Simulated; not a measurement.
# TiAl: a strain scan

This session takes TiAl and sets out to see how energy and stress answer to the strain pattern (0, 1, 0, 0, 0, 0).

Computed with an electronic-structure code (DFT r2SCAN, scalar-relativistic, plane waves, PAW, unless a step's input says otherwise).

## 1. The system as given

It takes space group P-6m2 (No. 187, hexagonal). The conventional cell has a = 2.867 Å, b = 2.867 Å, c = 4.678 Å, α = 90.00°, β = 90.00°, γ = 120.00°. Around Ti (site symmetry -6m2) lie 6 Al at 2.87 Å and 6 Ti at 2.87 Å. Al (site symmetry -6m2) has 6 Ti at 2.87 Å and 6 Al at 2.87 Å in its first shell of neighbours.

As a file:

```
Ti Al
1.0
     2.86726    0.00000    0.00000
    -1.43363    2.48312    0.00000
     0.00000    0.00000    4.67808
Ti Al
1 1
Direct
  0.00000 0.00000 0.00000
  0.33333 0.66667 0.50000
```

It goes back to an entry of the Materials Project, which need not be the stable form.

The cell is taken as given, not relaxed at this level.

## 2. The reference cell

The reference gives a free energy of -3045.3400 eV, pressure -1.09 GPa, largest force 0.000 eV/Å and gap on the mesh none (metal). It was computed beforehand with the settings of the runs below.

## 3. Setting up a strain scan

The cell is strained by ε times the Voigt pattern (0, 1, 0, 0, 0, 0) (xx, yy, zz, yz, xz, xy; engineering shear), with fractional coordinates fixed (clamped ions). The stress on the pattern is the sum of the stress components weighted by it, tension positive.

## 4. Point ε = -0.1500

input.yaml

```yaml
crystal:
  lattice:
    - [2.8672622327, 0.0, 0.0]
    - [-1.4336311163, 2.1106536429, 0.0]
    - [0.0, 0.0, 4.678083]
  atoms:
    - { symbol: Ti, position: [0.0, 0.0, 0.0] }
    - { symbol: Al, position: [0.3333333333, 0.6666666667, 0.5] }
basis:
  ecutwfc: 500
kpoints:
  mp_grid: { grid: [18, 18, 10] }
hamiltonian:
  xc: r2scan
scf:
  occupations: { method: gaussian, width: 0.15 }
output:
  forces: true
  stress: true
  eigenvalues: true
```

Run with:

```bash
dft run input.yaml --threads 1 --pin off --max-ram 2560MiB --backend cpu --events-out ev --progress --plain --runs-dir out
```

Standard output, cut to the lines that bear on the results:

```text
Warning: RAYON_NUM_THREADS=1 ignored (pool sized by the plan → 1); use --threads N
[...]
Pseudopotentials: kind: paw
Pseudopotential: Ti, paw, valence charge 12, recommended cutoff 500 eV (meta_gga), Ti.paw
Pseudopotential: Al, paw, valence charge 3, recommended cutoff 500 eV (meta_gga), Al.paw
Functional definition: r2SCAN
[...]
Crystal: 2 atoms, lattice volume = 28.311 Å³
Basis set: ecut = 500 eV, 743 PW (Γ), exchange–correlation on 96×80×144 points (64 copies of the dense FFT grid, shifted against one another)
Bands: 12, of which v1, the nominal top of the filled ones, is band 8 counted from 1 (7 counted from 0)
Symmetry: 4 space group operations
Space group: Amm2 (ITA 38), of the structure as read, at distance tolerance 3.0e-5 Å
k-points: 546 of 3240 (time reversal used)
[...]
SCF iter   1: F=—  HF=-3044.792456 eV  |F-HF|=—  |Δ(HF+E_count)|=         —  Δρ=1.66e-2  dr2=1.14e-1  dr2_τ=2.62e-2  ethr=1.77e-3  ⟨swp⟩=5.0  Hψ=33388  notcnv=0
[...]
SCF iter   7: F=-3044.836211 eV  HF=-3044.836211 eV  |F-HF|=7.76e-9  |Δ(HF+E_count)|=   3.69e-7  Δρ=1.04e-5  dr2=1.06e-8  dr2_τ=4.94e-10  ethr=6.67e-10  ⟨swp⟩=5.5  Hψ=27540  notcnv=0
[...]
SCF converged after 7 iterations
Free energy (F): -3044.836211 eV
[...]
E sigma→0 (E₀):  -3044.827722 eV
Entropy (-TS):   -0.016977 eV (-8.488 meV/atom)
Fermi energy:    12.888885 eV
[...]
--- Forces (eV/Å), atoms counted from 1 ---
  atom   1  Ti    -0.00000000    -0.64890245     0.00000000
  atom   2  Al     0.00000000     0.64894867     0.00000000
[...]
--- Stress (GPa, compression-positive) ---
       19.824500       0.000000       0.000000
        0.000000      39.291137       0.000000
        0.000000       0.000000       7.902687
  P = ⅓ Tr σ = 22.3394 GPa (223.394 kbar)
--- Band table (eV; the first three rows and the last of 546) ---
  k-point 0: bands = ["-45.7569", "-21.0419", "-20.3122", "-20.1510", "2.2294", "9.8273", "9.8909", "13.1163", "15.8752", "16.5062", "16.6546", "16.8905"]
[...]
```

Run time: 16 s. Hardware: 1 thread of Intel Xeon 6975P-C (Granite Rapids), shared host; peak memory 0.7 GiB.

## 5. ε = 0.1125

input.yaml: that of step 4 with these lines changed.

```diff
@@ -3,3 +3,3 @@
     - [2.8672622327, 0.0, 0.0]
-    - [-1.4336311163, 2.1106536429, 0.0]
+    - [-1.4336311163, 2.7624731503, 0.0]
     - [0.0, 0.0, 4.678083]
```

Run with:

```bash
dft run input.yaml --threads 1 --pin off --max-ram 2560MiB --backend cpu --events-out ev --progress --plain --runs-dir out
```

Standard output, cut to the lines that bear on the results:

```text
[...]
SCF converged after 7 iterations
Free energy (F): -3045.132160 eV
[...]
E sigma→0 (E₀):  -3045.117438 eV
Entropy (-TS):   -0.029445 eV (-14.723 meV/atom)
Fermi energy:    9.155977 eV
[...]
--- Forces (eV/Å), atoms counted from 1 ---
  atom   1  Ti     0.00000000     0.20860450     0.00000000
  atom   2  Al    -0.00000000    -0.20862715     0.00000000
[...]
--- Stress (GPa, compression-positive) ---
       -5.846446      -0.000000       0.000000
       -0.000000     -15.576659       0.000000
        0.000000       0.000000      -8.123571
  P = ⅓ Tr σ = -9.8489 GPa (-98.489 kbar)
--- Band table (eV; the first three rows and the last of 546) ---
  k-point 0: bands = ["-50.0540", "-25.2922", "-25.0596", "-24.9242", "0.2313", "7.0173", "7.4892", "9.7532", "10.9552", "11.4728", "11.8308", "13.3307"]
[...]
```

Wall time 21 s (1 thread of Intel Xeon 6975P-C (Granite Rapids), shared host); peak memory 0.79 GiB.

## 6. ε = -0.0750

input.yaml: that of step 5 with these lines changed.

```diff
@@ -3,3 +3,3 @@
     - [2.8672622327, 0.0, 0.0]
-    - [-1.4336311163, 2.7624731503, 0.0]
+    - [-1.4336311163, 2.2968877879, 0.0]
     - [0.0, 0.0, 4.678083]
```

Run with:

```bash
dft run input.yaml --threads 1 --pin off --max-ram 2560MiB --backend cpu --events-out ev --progress --plain --runs-dir out
```

Standard output, cut to the lines that bear on the results:

```text
Warning: RAYON_NUM_THREADS=1 ignored (pool sized by the plan → 1); use --threads N
[...]
Pseudopotentials: kind: paw
Pseudopotential: Ti, paw, valence charge 12, recommended cutoff 500 eV (meta_gga), Ti.paw
Pseudopotential: Al, paw, valence charge 3, recommended cutoff 500 eV (meta_gga), Al.paw
Functional definition: r2SCAN
[...]
Crystal: 2 atoms, lattice volume = 30.809 Å³
Basis set: ecut = 500 eV, 761 PW (Γ), exchange–correlation on 96×80×144 points (64 copies of the dense FFT grid, shifted against one another)
Bands: 12, of which v1, the nominal top of the filled ones, is band 8 counted from 1 (7 counted from 0)
Symmetry: 4 space group operations
Space group: Amm2 (ITA 38), of the structure as read, at distance tolerance 3.1e-5 Å
k-points: 546 of 3240 (time reversal used)
[...]
SCF iter   1: F=—  HF=-3045.215382 eV  |F-HF|=—  |Δ(HF+E_count)|=         —  Δρ=1.70e-2  dr2=1.35e-1  dr2_τ=1.81e-2  ethr=1.77e-3  ⟨swp⟩=5.0  Hψ=33004  notcnv=0
[...]
SCF iter   7: F=-3045.238369 eV  HF=-3045.238369 eV  |F-HF|=8.19e-10  |Δ(HF+E_count)|=   3.90e-7  Δρ=6.40e-6  dr2=7.64e-9  dr2_τ=5.35e-10  ethr=6.67e-10  ⟨swp⟩=5.5  Hψ=28477  notcnv=0
[...]
SCF converged after 7 iterations
Free energy (F): -3045.238369 eV
[...]
E sigma→0 (E₀):  -3045.228909 eV
Entropy (-TS):   -0.018921 eV (-9.460 meV/atom)
Fermi energy:    11.566455 eV
[...]
--- Forces (eV/Å), atoms counted from 1 ---
  atom   1  Ti    -0.00000000    -0.31829259     0.00000000
  atom   2  Al     0.00000000     0.31833671     0.00000000
[...]
--- Stress (GPa, compression-positive) ---
        7.784079       0.000000      -0.000000
        0.000000      14.239842       0.000000
       -0.000000       0.000000       2.613741
  P = ⅓ Tr σ = 8.2126 GPa (82.126 kbar)
--- Band table (eV; the first three rows and the last of 546) ---
  k-point 0: bands = ["-47.1678", "-22.4458", "-21.9050", "-21.8355", "1.5448", "8.8305", "9.0154", "12.4887", "13.6624", "14.8806", "15.0894", "15.6149"]
[...]
```

It took 18 s on 1 thread of Intel Xeon 6975P-C (Granite Rapids), shared host; peak memory 0.71 GiB.

## 7. At ε = 0.0375

input.yaml: that of step 6 with these lines changed.

```diff
@@ -3,3 +3,3 @@
     - [2.8672622327, 0.0, 0.0]
-    - [-1.4336311163, 2.2968877879, 0.0]
+    - [-1.4336311163, 2.5762390053, 0.0]
     - [0.0, 0.0, 4.678083]
```

Run with:

```bash
dft run input.yaml --threads 1 --pin off --max-ram 2560MiB --backend cpu --events-out ev --progress --plain --runs-dir out
```

Standard output, cut to the lines that bear on the results:

```text
Warning: RAYON_NUM_THREADS=1 ignored (pool sized by the plan → 1); use --threads N
[...]
Pseudopotentials: kind: paw
Pseudopotential: Ti, paw, valence charge 12, recommended cutoff 500 eV (meta_gga), Ti.paw
Pseudopotential: Al, paw, valence charge 3, recommended cutoff 500 eV (meta_gga), Al.paw
Functional definition: r2SCAN
[...]
Crystal: 2 atoms, lattice volume = 34.556 Å³
Basis set: ecut = 500 eV, 877 PW (Γ), exchange–correlation on 96×96×144 points (64 copies of the dense FFT grid, shifted against one another)
Bands: 12, of which v1, the nominal top of the filled ones, is band 8 counted from 1 (7 counted from 0)
Symmetry: 4 space group operations
Space group: Amm2 (ITA 38), of the structure as read, at distance tolerance 3.3e-5 Å
k-points: 546 of 3240 (time reversal used)
[...]
SCF iter   1: F=—  HF=-3045.306075 eV  |F-HF|=—  |Δ(HF+E_count)|=         —  Δρ=1.74e-2  dr2=1.43e-1  dr2_τ=1.28e-2  ethr=1.77e-3  ⟨swp⟩=5.0  Hψ=33118  notcnv=0
[...]
SCF iter   7: F=-3045.312028 eV  HF=-3045.312028 eV  |F-HF|=2.55e-9  |Δ(HF+E_count)|=   5.34e-8  Δρ=4.64e-6  dr2=2.58e-9  dr2_τ=4.61e-10  ethr=6.67e-10  ⟨swp⟩=5.5  Hψ=28257  notcnv=0
[...]
SCF converged after 7 iterations
Free energy (F): -3045.312028 eV
[...]
E sigma→0 (E₀):  -3045.298849 eV
Entropy (-TS):   -0.026359 eV (-13.179 meV/atom)
Fermi energy:    9.953930 eV
[...]
--- Forces (eV/Å), atoms counted from 1 ---
  atom   1  Ti     0.00000000     0.10933160    -0.00000000
  atom   2  Al    -0.00000000    -0.10934650     0.00000000
[...]
--- Stress (GPa, compression-positive) ---
       -2.876438      -0.000000      -0.000000
       -0.000000      -6.573899       0.000000
       -0.000000       0.000000      -4.497400
  P = ⅓ Tr σ = -4.6492 GPa (-46.492 kbar)
--- Band table (eV; the first three rows and the last of 546) ---
  k-point 0: bands = ["-49.0383", "-24.2917", "-23.9342", "-23.8943", "0.7000", "7.6335", "8.0299", "11.0786", "11.5449", "12.7590", "12.8737", "14.1806"]
[...]
```

Run time: 18 s. Hardware: 1 thread of Intel Xeon 6975P-C (Granite Rapids), shared host; peak memory 0.76 GiB.

## 8. At ε = 0.1500

input.yaml: that of step 7 with these lines changed.

```diff
@@ -3,3 +3,3 @@
     - [2.8672622327, 0.0, 0.0]
-    - [-1.4336311163, 2.5762390053, 0.0]
+    - [-1.4336311163, 2.8555902228, 0.0]
     - [0.0, 0.0, 4.678083]
```

Run with:

```bash
dft run input.yaml --threads 1 --pin off --max-ram 2560MiB --backend cpu --events-out ev --progress --plain --runs-dir out
```

Standard output, cut to the lines that bear on the results:

```text
[...]
SCF converged after 7 iterations
Free energy (F): -3045.000224 eV
[...]
E sigma→0 (E₀):  -3044.985128 eV
Entropy (-TS):   -0.030193 eV (-15.096 meV/atom)
Fermi energy:    8.799376 eV
[...]
--- Forces (eV/Å), atoms counted from 1 ---
  atom   1  Ti     0.00000000     0.22020282    -0.00000000
  atom   2  Al    -0.00000000    -0.22023295     0.00000000
[...]
--- Stress (GPa, compression-positive) ---
       -7.098230      -0.000000      -0.000000
       -0.000000     -18.071231       0.000000
       -0.000000       0.000000      -9.575818
  P = ⅓ Tr σ = -11.5818 GPa (-115.818 kbar)
--- Band table (eV; the first three rows and the last of 546) ---
  k-point 0: bands = ["-50.5051", "-25.7401", "-25.5564", "-25.3695", "0.0190", "6.7448", "7.2454", "9.1792", "10.6731", "10.8977", "11.3769", "12.9298"]
[...]
```

Run time: 22 s. Hardware: 1 thread of Intel Xeon 6975P-C (Granite Rapids), shared host; peak memory 0.81 GiB.

[end of part 1 of 2]
